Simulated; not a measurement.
# AlN: scans of the energy surface, part 4 of 4

This session takes AlN and sets out to measure how stiffly atom 3 (N) is held and see what random moves of the atoms cost.

DFT PBE, scalar-relativistic, plane waves, PAW. The steps go on from the part before.

**25. rms move = 0.254 Å**

The input, input.yaml:

```yaml
crystal:
  lattice:
    - [3.1302395629, 0.0, 0.0]
    - [-1.5651197815, 2.7108669814, 0.0]
    - [0.0, 0.0, 5.0179796548]
  atoms:
    - { symbol: Al, position: [0.4331495655, 0.6629036874, -0.0035563427] }
    - { symbol: Al, position: [0.6383435335, 0.2963552849, 0.4980867257] }
    - { symbol: "N", position: [0.3351351748, 0.6447132487, 0.3938588815] }
    - { symbol: "N", position: [0.5933717263, 0.3960277791, 0.8816107355] }
basis:
  ecutwfc: 420
kpoints:
  mp_grid: { grid: [12, 12, 6] }
hamiltonian:
  xc: pbe
scf:
  occupations: { method: gaussian, width: 0.05 }
output:
  forces: true
  stress: true
  eigenvalues: true
  write_density: true
  write_potential: true
  elf: true
  volumetric_format: npy
```

Started as:

```bash
> dft run input.yaml --threads 1 --pin off --max-ram 2560MiB --backend cpu --events-out ev --progress --plain --runs-dir out
```

What it wrote:

```text
Warning: RAYON_NUM_THREADS=1 ignored (pool sized by the plan → 1); use --threads N
Engine: dft, aarch64-unknown-linux-gnu
Pseudopotentials: kind: paw
Pseudopotential: Al, paw, valence charge 3, recommended cutoff 420 eV (normal), Al.paw
Pseudopotential: N, paw, valence charge 5, recommended cutoff 420 eV (normal), N.paw
Functional definition: PBE
  parameter kappa = 0.804
  parameter beta = 0.06672455060314922
  exchange = pbe_x(kappa = kappa, mu = beta*pi^2/3)
  correlation = pbe_c(beta = beta)
Crystal: 4 atoms, lattice volume = 42.581 Å³
Basis set: ecut = 420 eV, 833 PW (Γ), exchange–correlation on 48×48×72 points (8 copies of the dense FFT grid, shifted against one another)
Bands: 12, of which v1, the nominal top of the filled ones, is band 8 counted from 1 (7 counted from 0)
Symmetry: 1 space group operations
Space group: P1 (ITA 1), of the structure as read, at distance tolerance 3.5e-5 Å
k-points: 436 of 864 (time reversal used)
Non-local potential: Al, projectors of the file, l = 0: 2, l = 1: 2, l = 2: 1
Non-local potential: N, projectors of the file, l = 0: 2, l = 1: 2, l = 2: 1
PAW form: soft (Blöchl's): semilocal exchange-correlation on the pseudo side does not see the compensation charge
PAW one-centre angular grid: Al, 110 points (default); XC on 64 Gauss nodes
PAW one-centre angular grid: N, 110 points (default); XC on 64 Gauss nodes
Initial density: superposition of atomic densities (neutral atoms: chi_scale 0, normalization atom), corrected by the library's trained network
Initial wavefunctions: pseudopotential atomic-orbital guess
Functional: x = pbe(κ = 0.804, μ = 0.2195149727645171), c = pbe(β = 0.06672455060314922)
SCF iter   1: F=—  HF=-1840.993108 eV  |F-HF|=—  |Δ(HF+E_count)|=         —  Δρ=6.67e-3  dr2=1.23e-2  ethr=1.77e-3  ⟨swp⟩=6.0  Hψ=36931  notcnv=0
preconditioner: auto → none  [insulator: Δε(μ)=3.545 eV  Ē_g=12.581 eV  σ=0.050 eV  W_gap=1.00  n_scr=2 (ndim 8)  ℏωp=22.8 eV  f_vac=0.000  D(μ)=0.00/eV (n_scr^D=0)  ε∞_Penn≈4.3]
SCF iter   2: F=—  HF=-1840.994442 eV  |F-HF|=—  |Δ(HF+E_count)|=   1.33e-3  Δρ=2.53e-3  dr2=1.32e-3  ethr=7.68e-5  ⟨swp⟩=2.8  Hψ=12341  notcnv=0
SCF iter   3: F=—  HF=-1840.995456 eV  |F-HF|=—  |Δ(HF+E_count)|=   1.01e-3  Δρ=5.56e-4  dr2=1.05e-4  ethr=8.23e-6  ⟨swp⟩=2.2  Hψ=8526  notcnv=0
SCF iter   4: F=—  HF=-1840.995505 eV  |F-HF|=—  |Δ(HF+E_count)|=   4.91e-5  Δρ=1.53e-4  dr2=1.61e-5  ethr=6.55e-7  ⟨swp⟩=2.0  Hψ=7750  notcnv=0
SCF iter   5: F=—  HF=-1840.995362 eV  |F-HF|=—  |Δ(HF+E_count)|=   1.43e-4  Δρ=3.16e-5  dr2=1.63e-7  ethr=1.00e-7  ⟨swp⟩=2.0  Hψ=7569  notcnv=0
SCF iter   6: F=-1840.995362 eV  HF=-1840.995362 eV  |F-HF|=2.39e-9  |Δ(HF+E_count)|=   1.38e-7  Δρ=6.40e-6  dr2=8.07e-9  ethr=6.25e-10  ⟨swp⟩=9.0  Hψ=37747  notcnv=0
SCF 1 converged in 6 iterations: F = -1840.995362 eV  dr2 = 8.07e-9
SCF converged after 6 iterations
Free energy (F): -1840.995362 eV
Harris-Foulkes:  -1840.995362 eV  (|F-HF|=2.39e-9)
Internal energy: -1840.995362 eV  (E = F + TS)
E sigma→0 (E₀):  -1840.995362 eV
Fermi energy:    8.752116 eV
--- Per-component energies (eV) ---
  E_band       = 26.943850
  E_kinetic    = 326.286950
  E_local      = -485.398856  (includes V_loc(G=0)·N_el)
  E_nonlocal   = 118.009844
  E_hartree    = 167.114768
  E_xc         = -204.504074
  E_vxc        = -216.673251  (∫ρ·V_xc dr)
  E_paw        = -1193.264040  (= ΣΔE_a)
  E_vpaw       = -49.510289  (= ΣTr[D̂ρ^β])
  E_aug_tail   = 0.000202  (compensation charges beyond the density's cutoff)
  E_ewald      = -569.240155
  E_smearing   = -0.000000  (= −TS)
  E_closure    = -0.000000  (closes the sum)
  Σ components = -1840.995362   (vs F -1840.995362, Δ=0.00e0)
--- Forces (eV/Å), atoms counted from 1 ---
  atom   1  Al   -28.37592987    21.75384140    16.84589431
  atom   2  Al     0.65848953     0.88594962     1.06241519
  atom   3  N     -0.86933498    -0.18204452    -1.57904255
  atom   4  N     28.58675212   -22.45775136   -16.32932671
  max |Σ_I F_I| component: 5.98e-5 eV/Å
--- Stress (GPa, compression-positive) ---
       86.157381     -72.382645     -52.000844
      -72.382597      51.714567      45.915335
      -52.000827      45.915343      29.475152
  P = ⅓ Tr σ = 55.7824 GPa (557.824 kbar)
--- Band table (eV; the first three rows and the last of 436) ---
  k-point 0: bands = ["-8.1722", "-6.1113", "1.0117", "5.5960", "6.1520", "6.3578", "6.7145", "6.9894", "10.5148", "12.9714", "16.5230", "17.8401"]
  k-point 1: bands = ["-8.0700", "-6.3056", "1.3596", "5.5746", "5.9974", "6.2921", "6.5502", "6.8393", "10.9342", "13.0046", "16.4500", "17.9641"]
  k-point 2: bands = ["-7.7761", "-6.7696", "2.2719", "4.8053", "5.8675", "6.2004", "6.3990", "6.7829", "11.6976", "13.0270", "16.3845", "17.6174"]
  k-point 435: bands = ["-5.9538", "-5.9139", "1.1474", "1.4479", "5.3511", "5.5320", "5.8335", "6.0784", "11.6130", "11.6321", "15.5336", "15.8879"]
```

Wall time 34 s (1 thread of Arm Neoverse V1, shared host); peak memory 0.51 GiB.

Density in a lattice plane of the grid's cell (edges 3.13 and 5.02 Å, at 0.645 of the third edge), which holds Al and N.

Values in e/Å³, 12 rows by 8 columns:
```
0.28 0.17 0.10 0.09 0.31 1.24 1.37 0.66
0.24 0.13 0.12 0.19 0.53 1.13 1.11 0.57
0.15 0.09 0.09 0.14 0.28 0.45 0.47 0.30
0.11 0.10 0.11 0.13 0.16 0.19 0.19 0.15
0.16 0.25 0.38 0.42 0.32 0.21 0.14 0.12
0.30 0.72 1.60 1.90 1.04 0.42 0.18 0.15
0.40 1.32 3.37 3.70 2.14 0.62 0.22 0.18
0.31 1.02 2.78 3.14 1.62 0.49 0.18 0.14
0.16 0.43 0.97 1.17 0.67 0.27 0.12 0.09
0.10 0.20 0.35 0.41 0.30 0.18 0.11 0.09
0.12 0.14 0.15 0.12 0.10 0.22 0.26 0.17
0.21 0.15 0.09 0.08 0.09 0.51 0.72 0.40
```
Columns run along the first of these edges and rows up along the second, over one cell in 8 and 12 even steps from the bottom left corner. Atoms in the plane (fractional): Al at (0.43, 1.00), N at (0.34, 0.39).

ELF in the same plane.

Ten even steps from '0' (0.01) to '9' (0.87):
```
65310000489998
65310003799998
64210147999987
52111257999886
31000135677765
11000012345543
11112111112221
23455543221111
46788887642112
78998899974214
89985579985224
89962159985224
78974368985214
58998889864112
36899999752101
14689998531100
12468875211111
11232110023432
32200000047765
54200000169987
```
Columns run along the first of these edges and rows up along the second, over one cell in 14 and 20 even steps from the bottom left corner. Atoms in the plane (fractional): Al at (0.43, 1.00), N at (0.34, 0.39).

Both are smooth fields of the valence electrons: close to the nuclei they are not physical.

Outside the cores ELF peaks at 0.89 beside N, off the lines to its neighbours, 0.7 Å from N; 0.89 on the N–Al line, 0.8 Å from N.

**26. rms move = 0.081 Å**

The input, input.yaml:

```yaml
crystal:
  lattice:
    - [3.1302395629, 0.0, 0.0]
    - [-1.5651197815, 2.7108669814, 0.0]
    - [0.0, 0.0, 5.0179796548]
  atoms:
    - { symbol: Al, position: [0.3562511275, 0.651845168, -0.0106568537] }
    - { symbol: Al, position: [0.680317806, 0.3412300129, 0.5082320115] }
    - { symbol: "N", position: [0.308289587, 0.6640987919, 0.3854155713] }
    - { symbol: "N", position: [0.6551414794, 0.3428260273, 0.887009271] }
basis:
  ecutwfc: 420
kpoints:
  mp_grid: { grid: [12, 12, 6] }
hamiltonian:
  xc: pbe
scf:
  occupations: { method: gaussian, width: 0.05 }
output:
  forces: true
  stress: true
  eigenvalues: true
  write_density: true
  write_potential: true
  elf: true
  volumetric_format: npy
```

Started as:

```bash
> dft run input.yaml --threads 1 --pin off --max-ram 2560MiB --backend cpu --events-out ev --progress --plain --runs-dir out
```

What it wrote (excerpt; [...] marks lines left out):

```text
[...]
SCF converged after 6 iterations
Free energy (F): -1848.094051 eV
[...]
E sigma→0 (E₀):  -1848.094051 eV
Fermi energy:    9.007758 eV
[...]
--- Forces (eV/Å), atoms counted from 1 ---
  atom   1  Al    -3.15308296     1.60944607     1.93187067
  atom   2  Al    -1.53125423    -0.62389332    -0.77938850
  atom   3  N      1.73233533     0.56459872    -0.30183043
  atom   4  N      2.95200771    -1.55015377    -0.85063221
[...]
--- Stress (GPa, compression-positive) ---
       10.068739      -3.371679      -6.135574
       -3.371735       0.638875       1.213940
       -6.135524       1.213941      -1.213856
  P = ⅓ Tr σ = 3.1646 GPa (31.646 kbar)
--- Band table (eV; the first three rows and the last of 436) ---
  k-point 0: bands = ["-8.1821", "-6.0151", "1.0663", "5.6081", "6.0943", "6.6900", "6.9490", "7.1300", "10.8855", "13.4306", "17.3900", "17.7786"]
[...]
```

Wall time 31 s (1 thread of Arm Neoverse V1, shared host); peak memory 0.51 GiB.

Density in a lattice plane of the grid's cell (edges 3.13 and 5.02 Å, at 0.341 of the third edge), which holds Al and N.

Ten even steps from '0' (0.06 e/Å³) to '9' (3.65 e/Å³):
```
00000125787531
00000136999731
00000125899631
00000013676421
00000011333210
00000001111100
00000000000000
00000000000000
00000000000000
00000000000000
11111000000000
11111000000000
11111000000000
00000000000000
00000000000000
00000000000000
00000000000000
00000000000000
00000001111100
00000012444211
```
Columns run along the first of these edges and rows up along the second, over one cell in 14 and 20 even steps from the bottom left corner. Atoms in the plane (fractional): Al at (0.68, 0.51), N at (0.66, 0.89).

ELF in the same plane.

Ten even steps from '0' (0.02) to '9' (0.86):
```
84126999756899
84226998413799
74126898524798
52124789888998
41013579999986
21001368999974
11111135676532
23332211100001
56655420000003
88877640000015
88888762000037
88888763000148
88877653100257
67776542101235
45665321000123
24443210000001
12221111111111
21111235555432
42012578888876
73114899999998
```
Columns run along the first of these edges and rows up along the second, over one cell in 14 and 20 even steps from the bottom left corner. Atoms in the plane (fractional): Al at (0.68, 0.51), N at (0.66, 0.89).

Both are smooth fields of the valence electrons: close to the nuclei they are not physical.

Outside the cores ELF peaks at 0.89 on the N–Al line, 0.8 Å from N.

**27. A run with other settings**

Edit input.yaml of step 26 so:

```diff
@@ -17,10 +17,6 @@
 scf:
-  occupations: { method: gaussian, width: 0.05 }
+  max_iter: 60
 output:
   forces: true
+  eigenvalues: true
   stress: true
-  eigenvalues: true
-  write_density: true
-  write_potential: true
-  elf: true
-  volumetric_format: npy
```

Started as:

```bash
> dft run input.yaml --threads 1 --pin off --max-ram 2560MiB --backend cpu --events-out ev --progress --plain --runs-dir out
```

What it wrote:

```text
Error: YAML parse error: `scf.occupations.method` is required: fixed only where the cell keeps a band gap throughout the run, explicit beside scf.occupations.values (under evaluate: without them), else a smearing such as fermi_dirac (scf.occupations.width is optional; its entry in the input reference gives the default)
```

It took 0.04 s on 1 thread of Arm Neoverse V1, shared host; peak memory 0.022 GiB.

**28. Reading the log**

Nothing was computed: the input was turned down at the start. Its message: «`scf.occupations.method` is required: fixed only where the cell keeps a band gap throughout the run, explicit beside scf.occupations.values (under evaluate: without them) ...»

In the input, scf.occupations.method is missing; scf.occupations.width is missing. The input leaves out something that has no default.

Fix: set scf.occupations.method to gaussian and scf.occupations.width to 0.05.

**29. Results of the scan**

Collected from the runs (energy zero: the undisturbed cell):

```tsv
rms move (Å)	ΔE (meV/atom)	largest force (eV/Å)	shortest distance (Å)	pressure (GPa)	gap on the mesh (eV)
0.000	0.0	0.00	1.90	0.0	4.03
0.043	59.7	1.50	1.83	-1.1	3.61
0.081	103.5	4.03	1.73	3.2	3.76
0.160	256.2	5.08	1.70	9.2	3.37
0.231	1003.5	11.69	1.58	55.7	2.44
0.254	1878.2	39.85	1.30	55.8	3.53
```

**30. Outcome**

What follows sums up all 4 parts.

```
                                                                                                   quantity                                                                                              value
            force constant along x, from the points at -0.200, 0 and 0.100 Å (moving one atom along a line)                                                                                        15.50 eV/Å²
                                                                             costliest cell (rattled cells)                                                          1878.2 meV/atom at an rms move of 0.254 Å
                   step 9, run with pseudopotentials.kind paw, pseudopotentials.source jth (against step 8)  converged; the pressure goes from 14.1 to 15.5 GPa; the gap on the mesh goes from 3.59 to 3.52 eV
                                                        step 12, run with ecutwfc 25.7 Ry (against step 11)                                      +32.0 meV/atom; the largest force goes from 7.58 to 7.61 eV/Å
step 14, run with mp_grid.grid [18, 18, 9], n_extra_bands 32, preconditioner local_kerker (against step 13)                                                                          out of time, 5 SCF cycles
                                                        step 20, run with ecutrho_ratio 1 (against step 19)                                                        converged, 6 SCF cycles; not a sound result
                                               step 23, run with mp_grid.grid [10, 10, 5] (against step 22)                                                                                       0.0 meV/atom
                                        step 27, run with method left out, width left out (against step 26)                                                                                            refused
```

Moving one atom along a line: near the site the force constant is 15.50 eV/Å²; for the mass of N against a rigid frame that is a vibration of about 548 cm⁻¹. The step of 0.20 Å is wide, so anharmonic terms mix in. The undisturbed cell stays the lowest of the sampled points. The well is lopsided: x = -0.600 Å costs 5252 meV against 1953 meV on the other side, and the dearer side brings atoms closer together. The gap on the mesh stays between 2.79 and 4.03 eV. Rattled cells: the cost runs from 59.7 to 1878.2 meV/atom. Energy over the square of the rms move lies between 10.1 and 31.7 eV/Å² per atom; a harmonic solid under isotropic random moves would keep it roughly constant, while strain and close contacts change it. The gap on the mesh stays between 2.44 and 4.03 eV. Where forces pass 15 eV/Å atoms stand far too close, the PAW spheres overlap strongly and those numbers are rough.
